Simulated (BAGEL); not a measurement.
# HF/def2-TZVP (density fitting with cc-pvqz-jkfit) run of CSeO (carbonyl selenide)

What is the vertical ionisation energy of CSeO (carbonyl selenide) at HF/def2-TZVP (density fitting with cc-pvqz-jkfit)? 

The results are computed with BAGEL 1.2.2.

5 further runs of the same task are left out: 2 that didn't finish, 3 set aside as unsound or not needed.

**The experiment to reproduce.**

NIST CCCBDB quotes, for the gas: dipole moment 0.75 D.

The results are compared with them further down.

### Step 1. The structure to begin with

CSeO has 3 atoms, charge 0, and is taken as a singlet. SMILES: `O=C=[Se]`. Geometry: relaxed at PBE0-D4/def2-TZVP.

Bond lengths: O1–C2 1.149 Å, C2–Se3 1.707 Å. Angles: O1–C2–Se3 180.0°.

### Step 2. The energy at HF/def2-TZVP (density fitting with cc-pvqz-jkfit)

The input, job.json:

```json
{ "bagel": [

{
  "title": "molecule",
  "basis": "def2-tzvp.json",
  "df_basis": "cc-pvqz-jkfit",
  "angstrom": true,
  "geometry": [
    { "atom": "O", "xyz": [      -0.819960,       0.994920,      -0.346520 ] },
    { "atom": "C", "xyz": [      -0.114120,       0.138480,      -0.048230 ] },
    { "atom": "Se", "xyz": [       0.934090,      -1.133390,       0.394750 ] }
  ]
},

{
  "title": "hf",
  "charge": 0
},

{
  "title": "print",
  "file": "orbitals.molden",
  "orbitals": true
}

]}
```

The basis set def2-TZVP is read from a file made from the Basis Set Exchange's data (not shown).

Launch:

```console
$ BAGEL_NUM_THREADS=1 BAGEL job.json > job.out
```

Output:

```text
* using 1 threads per process

  ===============================================================
  ===============================================================

  *** Geometry ***

  { "atom" : "O", "xyz" : [     -1.549500,      1.880126,     -0.654828 ] },
  { "atom" : "C", "xyz" : [     -0.215656,      0.261689,     -0.091141 ] },
  { "atom" : "Se", "xyz" : [      1.765174,     -2.141797,      0.745969 ] },

  Number of auxiliary basis functions:      430

  Since a DF basis is specified, we compute 2- and 3-index integrals:
    o Being stored without compression. Storage requirement is 0.042 GB

  Number of basis functions:      110
  Number of electrons      :       48

    * METHOD: MOLECULE                             0.20

  *** RHF ***

  === Nuclear Repulsion ===
   135.7572335533

      * DIIS with orbital gradients will be used.

  === RHF iteration (def2-tzvp.json) ===
      0      -2512.47811846          0.01900814           0.07
      1      -2512.51576780          0.01852754           0.07
      2      -2512.63065389          0.00149673           0.07
      3      -2512.63199065          0.00055078           0.07
      4      -2512.63218052          0.00011964           0.07
      5      -2512.63219438          0.00004131           0.07
      6      -2512.63219675          0.00001870           0.06
      7      -2512.63219703          0.00000603           0.06
      8      -2512.63219706          0.00000205           0.07
      9      -2512.63219706          0.00000072           0.08
     10      -2512.63219706          0.00000015           0.07
     11      -2512.63219706          0.00000006           0.07
     12      -2512.63219706          0.00000003           0.06
     13      -2512.63219706          0.00000001           0.06
    * SCF iteration converged.

    * Permanent dipole moment:
           (   -0.133247,     0.161676,    -0.056310) a.u.

    * METHOD: HF                                   1.11

    * METHOD: PRINT                                0.02

  ===============================================================
```

Run time: 1.6 s. Hardware: 1 thread of Arm Neoverse V2, shared host; peak memory 0.13 GiB.

### Step 3. The doublet cation

The input, job.json:

```json
{ "bagel" : [

{
  "title" : "molecule",
  "basis" : "def2-tzvp.json",
  "df_basis" : "cc-pvqz-jkfit",
  "angstrom" : true,
  "geometry" : [
    { "atom" : "O", "xyz" : [      -0.819960,       0.994920,      -0.346520 ] },
    { "atom" : "C", "xyz" : [      -0.114120,       0.138480,      -0.048230 ] },
    { "atom" : "Se", "xyz" : [       0.934090,      -1.133390,       0.394750 ] }
  ]
},

{ "title" : "uhf", "charge" : 1, "nopen" : 1 },

{ "title" : "print", "file" : "orbitals.molden", "orbitals" : true }

]}
```

The basis set def2-TZVP is read from a file made from the Basis Set Exchange's data (not shown).

Launch:

```console
$ BAGEL_NUM_THREADS=1 BAGEL job.json > job.out
```

Output:

```text
* using 1 threads per process

  ===============================================================
  ===============================================================

  *** Geometry ***

  { "atom" : "O", "xyz" : [     -1.549500,      1.880126,     -0.654828 ] },
  { "atom" : "C", "xyz" : [     -0.215656,      0.261689,     -0.091141 ] },
  { "atom" : "Se", "xyz" : [      1.765174,     -2.141797,      0.745969 ] },

  Number of auxiliary basis functions:      430

  Since a DF basis is specified, we compute 2- and 3-index integrals:
    o Being stored without compression. Storage requirement is 0.042 GB

  Number of basis functions:      110
  Number of electrons      :       48

    * METHOD: MOLECULE                             0.21

  *** Open-shell HF ***

  === Nuclear Repulsion ===
   135.7572335533

      * DIIS with orbital gradients will be used.

  === UHF iteration (def2-tzvp.json) ===
      0      -2512.08374071          0.04127111           0.15
      1      -2512.10059369          0.04672599           0.15
      2      -2512.12367014          0.04317746           0.16
      3      -2512.28146187          0.00151951           0.17
      4      -2512.28261326          0.00065862           0.15
      5      -2512.28300673          0.00033313           0.16
      6      -2512.28325021          0.00026168           0.16
      7      -2512.28352617          0.00022653           0.15
      8      -2512.28392529          0.00017529           0.16
      9      -2512.28420573          0.00014933           0.16
     10      -2512.28450859          0.00008099           0.15
     11      -2512.28457902          0.00004958           0.14
     12      -2512.28458001          0.00001661           0.14
     13      -2512.28458266          0.00001020           0.14
     14      -2512.28458285          0.00000458           0.15
     15      -2512.28458304          0.00000273           0.15
     16      -2512.28458335          0.00000206           0.15
     17      -2512.28458362          0.00000147           0.15
     18      -2512.28458376          0.00000082           0.15
     19      -2512.28458380          0.00000056           0.16
     20      -2512.28458382          0.00000016           0.16
     21      -2512.28458382          0.00000009           0.16
     22      -2512.28458382          0.00000004           0.16
     23      -2512.28458382          0.00000002           0.16
     24      -2512.28458382          0.00000001           0.15
     25      -2512.28458382          0.00000001           0.16
    * SCF iteration converged.

    * S^2 (UHF) is 0.8443

    * Permanent dipole moment:
           (   -0.061013,     0.074028,    -0.025784) a.u.

    * METHOD: UHF                                  4.22

    * METHOD: PRINT                                0.02

  ===============================================================
```

It took 4.8 s on 1 thread of Arm Neoverse V2, shared host; peak memory 0.13 GiB.

### Step 4. Outcome

At HF/def2-TZVP (density fitting with cc-pvqz-jkfit):

| quantity | value |
| --- | --- |
| singlet CSeO: total energy | -2512.63220 Eh |
| singlet CSeO: dipole moment | 0.55 D |
| singlet CSeO: HOMO energy | -10.54 eV |
| singlet CSeO: LUMO energy | 2.74 eV |
| singlet CSeO: HOMO–LUMO gap | 13.28 eV |
| doublet cation: total energy | -2512.28458 Eh |
| doublet cation: ⟨S²⟩ | 0.844 |
| vertical ionisation energy (to the doublet cation) | 9.459 eV |

What this shows: Removing an electron at fixed nuclei costs 9.46 eV (218 kcal/mol). −ε(HOMO) before ionisation, 10.54 eV, is 1.08 eV above this ionisation energy. At HF/def2-TZVP: The measured dipole moment is 0.75 D (NIST CCCBDB); the computed value is 0.20 D (26 %) too low.
